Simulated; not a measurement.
# ScGa3 (Pm-3m): convergence test of the plane-wave cutoff, by script

A script is to give a convergence test of the plane-wave cutoff; the system is ScGa3 (Pm-3m).

Computed with the Python package of the program. Level of theory: DFT r2SCAN, plane waves, PAW.

## 1. The structure

It takes space group Pm-3m (No. 221, cubic). Conventional cell: a = 4.095 Å, b = 4.095 Å, c = 4.095 Å, α = 90.00°, β = 90.00°, γ = 90.00°. Around Sc (site symmetry m-3m) lie 12 Ga at 2.90 Å. Ga (site symmetry 4/mmm) has 4 Sc at 2.90 Å and 8 Ga at 2.90 Å in its first shell of neighbours.

The script reads scga3.cif:

```cif
data_ScGa3
_cell_length_a 4.095000
_cell_length_b 4.095000
_cell_length_c 4.095000
_cell_angle_alpha 90.00000
_cell_angle_beta 90.00000
_cell_angle_gamma 90.00000
_symmetry_space_group_name_H-M 'P 1'
_symmetry_Int_Tables_number 1
loop_
_symmetry_equiv_pos_as_xyz
'x, y, z'
loop_
_atom_site_label
_atom_site_type_symbol
_atom_site_fract_x
_atom_site_fract_y
_atom_site_fract_z
Sc1 Sc    0.000000    0.000000    0.000000
Ga2 Ga    0.000000    0.500000    0.500000
Ga3 Ga    0.500000    0.000000    0.500000
Ga4 Ga    0.500000    0.500000    0.000000
```

## 2. Script

Contents of ecut_scga3.py:

```python
import dft as az
from ase.io import read

atoms = read("scga3.cif")
system = az.Crystal.from_ase(atoms)

model = (
    system.calculation()
    .occupations("fermi_dirac", width=0.02)
    .kpoints(6, 6, 6)
    .functional(az.Functional.R2SCAN)
    .scf(tolerance=1e-08)
    .forces()
    .stress()
)

rows = []
for value in [300, 400, 500, 600, 700, 800]:
    data = model.basis(value).run().report
    rows.append((value, data["free_energy_ev"] / len(data["lattice"]["sites"]), data["n_iterations"], sum(data["stress_gpa"][i][i] for i in range(3)) / 3, max(abs(f) for row in data["forces_ev_ang"] for f in row), data["n_pw"]))

print(" cutoff (eV)   F/atom (eV)    iterations       P (GPa)  max component (eV/A)   plane waves")
for row in rows:
    print(f"{str(row[0]):>12s}  {row[1]:12.5f}  {row[2]:12d}  {row[3]:12.3f}  {row[4]:20.4f}  {row[5]:12d}")

for row in rows[:-1]:
    shift = 1000 * (row[1] - rows[-1][1])
    print(f"{row[0]}: {shift:+.2f} meV/atom" + ("  (within 5 meV)" if abs(shift) < 5 else ""))
```

## 3. What the engine is handed

The engine receives this input (first run):

```yaml
crystal:
  lattice:
    - [4.095, 0.0, 0.0]
    - [0.0, 4.095, 0.0]
    - [0.0, 0.0, 4.095]
  atoms:
    - { symbol: Sc, position: [0.0, 0.0, 0.0] }
    - { symbol: Ga, position: [0.0, 0.5, 0.5] }
    - { symbol: Ga, position: [0.5, 0.0, 0.5] }
    - { symbol: Ga, position: [0.5, 0.5, 0.0] }
basis:
  ecutwfc: 300.0
kpoints:
  mp_grid:
    grid: [6, 6, 6]
hamiltonian:
  xc: r2scan
scf:
  convergence:
    dr2_threshold: 1.0e-08
  occupations:
    method: fermi_dirac
    width: 0.02
output:
  forces: true
  stress: true
```

## 4. The run

On the command line:

```console
$ python ecut_scga3.py
```

Log:

```text
DeckWarning: basis.ecutwfc = 300 eV is below the records' recommended 500 eV, and the density's cutoff is lower with it unless basis.ecutrho_ratio is high enough to keep the records' density cutoff: compare with a run at a higher cutoff
DeckWarning: output.stress: scf.convergence.dr2_threshold = 1e-8 eV is looser than the 4e-10 eV advised for a printed stress (1e-10 eV for each atom of the cell: 4). What an SCF threshold leaves in a stress goes as its square root, and in the free energy as the threshold itself, and one threshold admits the most on a small cell: of the crystals measured, under no hybrid functional and no lock of [...]
DeckWarning: basis.ecutwfc = 400 eV is below the records' recommended 500 eV, and the density's cutoff is lower with it unless basis.ecutrho_ratio is high enough to keep the records' density cutoff: compare with a run at a higher cutoff
 cutoff (eV)   F/atom (eV)    iterations       P (GPa)  max component (eV/A)   plane waves
         300   -3378.28448             8        -0.746                0.0000           799
         400   -3378.37201             8        -0.962                0.0000          1237
         500   -3378.37652             8        -0.948                0.0000          1743
         600   -3378.37771             8        -0.951                0.0000          2301
         700   -3378.37798             8        -0.952                0.0000          2945
         800   -3378.37825             8        -0.950                0.0000          3575
300: +93.77 meV/atom
400: +6.24 meV/atom
500: +1.73 meV/atom  (within 5 meV)
600: +0.54 meV/atom  (within 5 meV)
700: +0.27 meV/atom  (within 5 meV)
```

(Warnings from the package without file and line, shortened.)

Wall time 41 s (1 thread of Arm Neoverse V2, shared host); peak memory 0.82 GiB.

## 5. Inputs of later runs

The engine's inputs for some of the other runs:

Run 4, against run 1:

```diff
@@ -12 +12 @@
-  ecutwfc: 300.0
+  ecutwfc: 600.0
```

Run 5, against run 1:

```diff
@@ -12 +12 @@
-  ecutwfc: 300.0
+  ecutwfc: 700.0
```

Run 6, against run 1:

```diff
@@ -12 +12 @@
-  ecutwfc: 300.0
+  ecutwfc: 800.0
```

## 6. The runs side by side

From the records of these 6 runs:

```csv
run,cutoff (eV),energy from run 6 (meV/atom),pressure (GPa),SCF cycles,CPU time (s)
1,300,93.77,-0.75,8,2.5
2,400,6.24,-0.96,8,4.1
3,500,1.73,-0.95,8,5
4,600,0.54,-0.95,8,7.6
5,700,0.27,-0.95,8,8.7
6,800,0.00,-0.95,8,11
```

Energies are free energies F = E - TS of the smeared occupations. 

## 7. What came out

```
                              quantity           value
                         runs compared               6
       last run but one, from the last  +0.27 meV/atom
within 5 meV/atom of the last run from             500
```

**Reading.** Runs 1, 2: each has a cutoff under the recommended one; the sweep itself shows how far that matters. From 500 eV on it stays within 5 meV an atom of the value at 800 eV; the first row (300 eV) is off by 93.8 meV and the last but one by 0.27 meV. The energy falls steadily, as expected when plane waves are added. The pressure moves from -0.75 to -0.95 GPa (the program's stress holds a Pulay correction, so it settles early). The last run costs about 4.5 times the first. Reading the output:
- The mesh is modest for a metal, so energies can be off by several to tens of meV an atom and pressures by half a GPa or more; differences at equal mesh fare better.
- Forces vanish by symmetry here and test nothing.
- Pressure is positive in compression.
- Shifts are counted from the last row, which is itself no proven limit.
